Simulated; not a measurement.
# Si: single points about a listed cell

How do energy, forces, pressure and gap of Si change under moves of single atoms, further strains and shifts, swapped elements, distortions that keep the symmetry? Each case is one self-consistent run.

Computed with an electronic-structure code (DFT PBEsol, scalar-relativistic, plane waves, PAW, unless a step's input says otherwise).

## 1. The starting structure

Symmetry: P6_3/mmc, No. 194, hexagonal system. The conventional cell has a = 2.666 Å, b = 2.666 Å, c = 4.506 Å, α = 90.00°, β = 90.00°, γ = 120.00°. Si (site symmetry -6m2) has 12 Si at 2.67 to 2.73 Å as nearest neighbours.

As a file:

```cif
data_structure
_symmetry_space_group_name_H-M 'P6_3/mmc'
_symmetry_Int_Tables_number 194
_cell_length_a 2.6656
_cell_length_b 2.6656
_cell_length_c 4.5063
_cell_angle_alpha 90.000
_cell_angle_beta 90.000
_cell_angle_gamma 120.000
_cell_volume 27.73
loop_
_atom_site_label
_atom_site_type_symbol
_atom_site_symmetry_multiplicity
_atom_site_Wyckoff_symbol
_atom_site_fract_x
_atom_site_fract_y
_atom_site_fract_z
_atom_site_occupancy
Si1 Si 2 c 0.33333 0.66667 0.25000 1
```

The structure comes from the Materials Project (structure only).

## 2. A distortion that keeps the symmetry

What differs from the listed cell: strain xx, yy, zz, yz, xz, xy = +1.2, +1.2, +10.2, +0.0, +0.0, +0.0 %.

The input, input.yaml:

```yaml
crystal:
  lattice:
    - [2.6968180778, 0.0, 0.0]
    - [-1.3484090389, 2.3355129648, 0.0]
    - [0.0, 0.0, 4.9646469801]
  atoms:
    - { symbol: Si, position: [0.33333333, 0.66666667, 0.25] }
    - { symbol: Si, position: [0.66666667, 0.33333333, 0.75] }
basis:
  ecutwfc: 420
kpoints:
  mp_grid: { grid: [18, 18, 10] }
hamiltonian:
  xc: pbesol
scf:
  occupations: { method: gaussian, width: 0.1 }
output:
  forces: true
  stress: true
  eigenvalues: true
```

Command:

```sh
> dft run input.yaml --threads 1 --pin off --max-ram 1331MiB --backend cpu --events-out ev --progress --plain --runs-dir out
```

The log of the run, shortened:

```text
Warning: RAYON_NUM_THREADS=1 ignored (pool sized by the plan → 1); use --threads N
[...]
Pseudopotentials: kind: paw
Pseudopotential: Si, paw, valence charge 4, recommended cutoff 420 eV (normal), Si.paw
Functional definition: PBEsol
[...]
Crystal: 2 atoms, lattice volume = 31.270 Å³
Basis set: ecut = 420 eV, 647 PW (Γ), exchange–correlation on 40×40×72 points (8 copies of the dense FFT grid, shifted against one another)
Bands: 8, of which v1, the nominal top of the filled ones, is band 4 counted from 1 (3 counted from 0)
Symmetry: 24 space group operations
Space group: P63/mmc (ITA 194), of the structure as read, at distance tolerance 3.2e-5 Å
k-points: 222 of 3240
[...]
SCF iter   1: F=—  HF=-1242.127529 eV  |F-HF|=—  |Δ(HF+E_count)|=         —  Δρ=2.19e-3  dr2=8.07e-4  ethr=1.77e-3  ⟨swp⟩=5.1  Hψ=13724  notcnv=0
[...]
SCF iter   6: F=-1242.127543 eV  HF=-1242.127543 eV  |F-HF|=2.05e-12  |Δ(HF+E_count)|=  2.41e-11  Δρ=1.47e-7  dr2=3.24e-12  ethr=1.85e-12  ⟨swp⟩=1.8  Hψ=6204  notcnv=0
[...]
SCF converged after 6 iterations
Free energy (F): -1242.127543 eV
[...]
E sigma→0 (E₀):  -1242.125231 eV
Entropy (-TS):   -0.004625 eV (-2.313 meV/atom)
Fermi energy:    9.553572 eV
[...]
--- Forces (eV/Å), atoms counted from 1 ---
  atom   1  Si    -0.00000000     0.00000000     0.00000000
  atom   2  Si    -0.00000000    -0.00000000     0.00000000
[...]
--- Stress (GPa, compression-positive) ---
       -7.447444      -0.000000       0.000000
        0.000000      -7.447444       0.000000
        0.000000       0.000000      -8.316019
  P = ⅓ Tr σ = -7.7370 GPa (-77.370 kbar)
--- Band table (eV; the first three rows and the last of 222) ---
  k-point 0: bands = ["-4.1549", "0.6750", "2.7728", "17.0383", "18.6311", "19.0875", "19.0875", "20.2327"]
[...]
```

Run time: 6.7 s. Hardware: 1 thread of an x86-64 CPU, shared host; peak memory 0.35 GiB.

## 3. One element swapped, cell strained: Si → Sn, first probe

What differs from the listed cell: Sn takes all sites of Si, and lengths are scaled by 1.151 as a first guess of the size; strain xx, yy, zz, yz, xz, xy = -1.3, -1.3, -1.3, +0.0, +0.0, +0.0 %.

The input, input.yaml:

```yaml
crystal:
  lattice:
    - [3.0301011413, 0.0, 0.0]
    - [-1.5150505707, 2.6241445644, 0.0]
    - [0.0, 0.0, 5.1225115795]
  atoms:
    - { symbol: Sn, position: [0.33333333, 0.66666667, 0.25] }
    - { symbol: Sn, position: [0.66666667, 0.33333333, 0.75] }
basis:
  ecutwfc: 420
kpoints:
  mp_grid: { grid: [6, 6, 4] }
hamiltonian:
  xc: pbesol
scf:
  occupations: { method: gaussian, width: 0.1 }
output:
  forces: true
  stress: true
  eigenvalues: true
```

Command:

```sh
> dft run input.yaml --threads 1 --pin off --max-ram 1331MiB --backend cpu --events-out ev --progress --plain --runs-dir out
```

The log of the run, shortened:

```text
Warning: RAYON_NUM_THREADS=1 ignored (pool sized by the plan → 1); use --threads N
[...]
[... 1 set-up line as earlier in the session ...]
Pseudopotential: Sn, paw, valence charge 14, recommended cutoff 420 eV (normal), Sn.paw
[... 1 set-up line as earlier in the session ...]
[...]
Crystal: 2 atoms, lattice volume = 40.731 Å³
Basis set: ecut = 420 eV, 761 PW (Γ), exchange–correlation on 48×48×72 points (8 copies of the dense FFT grid, shifted against one another)
Bands: 18, of which v1, the nominal top of the filled ones, is band 14 counted from 1 (13 counted from 0)
[... 1 set-up line as earlier in the session ...]
Space group: P63/mmc (ITA 194), of the structure as read, at distance tolerance 3.4e-5 Å
k-points: 21 of 144
[...]
SCF iter   1: F=—  HF=-11898.764050 eV  |F-HF|=—  |Δ(HF+E_count)|=         —  Δρ=3.46e-3  dr2=2.72e-3  ethr=1.77e-3  ⟨swp⟩=5.6  Hψ=1803  notcnv=0
[...]
SCF iter   7: F=-11898.761337 eV  HF=-11898.761337 eV  |F-HF|=1.69e-8  |Δ(HF+E_count)|=   4.81e-7  Δρ=8.08e-6  dr2=1.31e-8  ethr=3.57e-10  ⟨swp⟩=4.0  Hψ=1660  notcnv=0
[...]
SCF converged after 7 iterations
Free energy (F): -11898.761337 eV
[...]
E sigma→0 (E₀):  -11898.759193 eV
Entropy (-TS):   -0.004286 eV (-2.143 meV/atom)
Fermi energy:    16.126306 eV
[...]
--- Forces (eV/Å), atoms counted from 1 ---
  atom   1  Sn     0.00000000     0.00000000     0.00000000
  atom   2  Sn    -0.00000000     0.00000000     0.00000000
[...]
--- Stress (GPa, compression-positive) ---
       29.549487       0.000000       0.000000
        0.000000      29.549487       0.000000
        0.000000       0.000000      18.521311
  P = ⅓ Tr σ = 25.8734 GPa (258.734 kbar)
--- Band table (eV; the first three rows and the last of 21) ---
  k-point 0: bands = ["-6.1696", "-6.1470", "-6.0942", "-6.0942", "-6.0675", "-6.0675", "-5.9590", "-5.9590", "-5.7682", "-5.7682", "2.0676", "7.8784", "9.1716", "23.7456", "23.7456", "24.9553", "25.8807", "25.8807"]
[...]
```

It took 2.5 s on 1 thread of an x86-64 CPU, shared host; peak memory 0.31 GiB.

## 4. One element swapped, cell strained: Si → Sn

input.yaml, as its differences from that of step 3:

```diff
@@ -11,3 +11,3 @@
 kpoints:
-  mp_grid: { grid: [6, 6, 4] }
+  mp_grid: { grid: [15, 15, 8] }
 hamiltonian:
```

Command:

```sh
> dft run input.yaml --threads 1 --pin off --max-ram 1331MiB --backend cpu --events-out ev --progress --plain --runs-dir out
```

The log of the run, shortened:

```text
Warning: RAYON_NUM_THREADS=1 ignored (pool sized by the plan → 1); use --threads N
[...]
[... 3 set-up lines as earlier in the session ...]
[...]
Crystal: 2 atoms, lattice volume = 40.731 Å³
Basis set: ecut = 420 eV, 761 PW (Γ), exchange–correlation on 48×48×72 points (8 copies of the dense FFT grid, shifted against one another)
Bands: 18, of which v1, the nominal top of the filled ones, is band 14 counted from 1 (13 counted from 0)
[... 2 set-up lines as earlier in the session ...]
k-points: 135 of 1800
[...]
SCF iter   1: F=—  HF=-11898.782891 eV  |F-HF|=—  |Δ(HF+E_count)|=         —  Δρ=3.43e-3  dr2=2.82e-3  ethr=1.77e-3  ⟨swp⟩=5.6  Hψ=11635  notcnv=0
[...]
SCF iter   7: F=-11898.780191 eV  HF=-11898.780191 eV  |F-HF|=1.21e-8  |Δ(HF+E_count)|=   8.09e-7  Δρ=6.35e-6  dr2=9.40e-9  ethr=3.57e-10  ⟨swp⟩=4.3  Hψ=11609  notcnv=0
[...]
SCF converged after 7 iterations
Free energy (F): -11898.780191 eV
[...]
E sigma→0 (E₀):  -11898.778160 eV
Entropy (-TS):   -0.004061 eV (-2.031 meV/atom)
Fermi energy:    15.631433 eV
[...]
--- Forces (eV/Å), atoms counted from 1 ---
  atom   1  Sn     0.00000000     0.00000000     0.00000000
  atom   2  Sn    -0.00000000    -0.00000000     0.00000000
[...]
--- Stress (GPa, compression-positive) ---
       27.162426       0.000000       0.000000
        0.000000      27.162426       0.000000
        0.000000       0.000000      23.477802
  P = ⅓ Tr σ = 25.9342 GPa (259.342 kbar)
--- Band table (eV; the first three rows and the last of 135) ---
  k-point 0: bands = ["-6.1648", "-6.1416", "-6.1000", "-6.1000", "-6.0733", "-6.0733", "-5.9558", "-5.9558", "-5.7651", "-5.7651", "2.0673", "7.8749", "9.1769", "23.7468", "23.7468", "24.9562", "25.8799", "25.8799"]
[...]
```

Run time: 11 s. Hardware: 1 thread of an x86-64 CPU, shared host; peak memory 0.38 GiB.

## 5. A single atom displaced

Against the listed cell: atom 1 (Si) moved by 0.22 Å.

The input, input.yaml:

```yaml
crystal:
  lattice:
    - [2.6655775094, 0.0, 0.0]
    - [-1.3327887547, 2.3084578389, 0.0]
    - [0.0, 0.0, 4.50626927]
  atoms:
    - { symbol: Si, position: [0.2488967022, 0.6665973597, 0.2493564521] }
    - { symbol: Si, position: [0.66666667, 0.33333333, 0.75] }
basis:
  ecutwfc: 420
kpoints:
  mp_grid: { grid: [15, 15, 8] }
hamiltonian:
  xc: pbesol
scf:
  occupations: { method: gaussian, width: 0.1 }
output:
  forces: true
  stress: true
  eigenvalues: true
```

Command:

```sh
> dft run input.yaml --threads 1 --pin off --max-ram 1331MiB --backend cpu --events-out ev --progress --plain --runs-dir out
```

The log of the run, shortened:

```text
Warning: RAYON_NUM_THREADS=1 ignored (pool sized by the plan → 1); use --threads N
[...]
[... 3 set-up lines as earlier in the session ...]
[...]
Crystal: 2 atoms, lattice volume = 27.729 Å³
Basis set: ecut = 420 eV, 549 PW (Γ), exchange–correlation on 36×36×64 points (8 copies of the dense FFT grid, shifted against one another)
Bands: 8, of which v1, the nominal top of the filled ones, is band 4 counted from 1 (3 counted from 0)
Symmetry: 2 space group operations
Space group: P-1 (ITA 2), of the structure as read, at distance tolerance 3.0e-5 Å
k-points: 901 of 1800
[...]
SCF iter   1: F=—  HF=-1242.255565 eV  |F-HF|=—  |Δ(HF+E_count)|=         —  Δρ=2.92e-3  dr2=1.33e-3  ethr=1.77e-3  ⟨swp⟩=5.0  Hψ=55482  notcnv=0
[...]
SCF iter   6: F=-1242.255437 eV  HF=-1242.255437 eV  |F-HF|=9.39e-10  |Δ(HF+E_count)|=  1.67e-10  Δρ=9.57e-7  dr2=1.08e-9  ethr=8.63e-12  ⟨swp⟩=2.3  Hψ=24771  notcnv=0
[...]
SCF converged after 6 iterations
Free energy (F): -1242.255437 eV
[...]
E sigma→0 (E₀):  -1242.253881 eV
Entropy (-TS):   -0.003114 eV (-1.557 meV/atom)
Fermi energy:    11.245332 eV
[...]
--- Forces (eV/Å), atoms counted from 1 ---
  atom   1  Si    -0.10832841    -0.05288047     0.01148251
  atom   2  Si     0.10832841     0.05288047    -0.01148251
[...]
--- Stress (GPa, compression-positive) ---
        0.573511       0.541382       0.023715
        0.541382      -0.006785       0.002129
        0.023715       0.002129       1.894597
  P = ⅓ Tr σ = 0.8204 GPa (8.204 kbar)
--- Band table (eV; the first three rows and the last of 901) ---
  k-point 0: bands = ["-3.5919", "3.0359", "3.8687", "20.0300", "20.6263", "21.2467", "21.9444", "22.1636"]
[...]
```

Wall time 25 s (1 thread of an x86-64 CPU, shared host); peak memory 0.51 GiB.

## 6. A change within the space group

What differs from the listed cell: strain xx, yy, zz, yz, xz, xy = -3.9, -3.9, -0.9, +0.0, +0.0, +0.0 %.

The input, input.yaml:

```yaml
crystal:
  lattice:
    - [2.5623663482, 0.0, 0.0]
    - [-1.2811831741, 2.2190743514, 0.0]
    - [0.0, 0.0, 4.466974602]
  atoms:
    - { symbol: Si, position: [0.33333333, 0.66666667, 0.25] }
    - { symbol: Si, position: [0.66666667, 0.33333333, 0.75] }
basis:
  ecutwfc: 420
kpoints:
  mp_grid: { grid: [18, 18, 10] }
hamiltonian:
  xc: pbesol
scf:
  occupations: { method: gaussian, width: 0.1 }
output:
  forces: true
  stress: true
  eigenvalues: true
```

Command:

```sh
> dft run input.yaml --threads 1 --pin off --max-ram 1331MiB --backend cpu --events-out ev --progress --plain --runs-dir out
```

The log of the run, shortened:

```text
Warning: RAYON_NUM_THREADS=1 ignored (pool sized by the plan → 1); use --threads N
[...]
[... 3 set-up lines as earlier in the session ...]
[...]
Crystal: 2 atoms, lattice volume = 25.400 Å³
Basis set: ecut = 420 eV, 513 PW (Γ), exchange–correlation on 36×36×60 points (8 copies of the dense FFT grid, shifted against one another)
Bands: 8, of which v1, the nominal top of the filled ones, is band 4 counted from 1 (3 counted from 0)
[... 1 set-up line as earlier in the session ...]
Space group: P63/mmc (ITA 194), of the structure as read, at distance tolerance 2.9e-5 Å
k-points: 222 of 3240
[...]
SCF iter   1: F=—  HF=-1242.156115 eV  |F-HF|=—  |Δ(HF+E_count)|=         —  Δρ=3.93e-3  dr2=2.51e-3  ethr=1.77e-3  ⟨swp⟩=5.0  Hψ=13766  notcnv=0
[...]
SCF iter   6: F=-1242.155586 eV  HF=-1242.155586 eV  |F-HF|=4.55e-13  |Δ(HF+E_count)|=  3.64e-11  Δρ=6.54e-8  dr2=6.91e-13  ethr=3.36e-12  ⟨swp⟩=2.0  Hψ=6150  notcnv=0
[...]
SCF converged after 6 iterations
Free energy (F): -1242.155586 eV
[...]
E sigma→0 (E₀):  -1242.154093 eV
Entropy (-TS):   -0.002986 eV (-1.493 meV/atom)
Fermi energy:    12.546127 eV
[...]
--- Forces (eV/Å), atoms counted from 1 ---
  atom   1  Si     0.00000000    -0.00000000     0.00000000
  atom   2  Si     0.00000000     0.00000000     0.00000000
[...]
--- Stress (GPa, compression-positive) ---
       13.088262       0.000000       0.000000
        0.000000      13.088262       0.000000
        0.000000       0.000000       7.417263
  P = ⅓ Tr σ = 11.1979 GPa (111.979 kbar)
--- Band table (eV; the first three rows and the last of 222) ---
  k-point 0: bands = ["-3.1620", "3.5767", "4.4191", "22.9585", "22.9585", "23.2334", "23.4784", "23.8359"]
[...]
```

Wall time 5.8 s (1 thread of an x86-64 CPU, shared host); peak memory 0.34 GiB.

(Continued in part 2 of 2.)
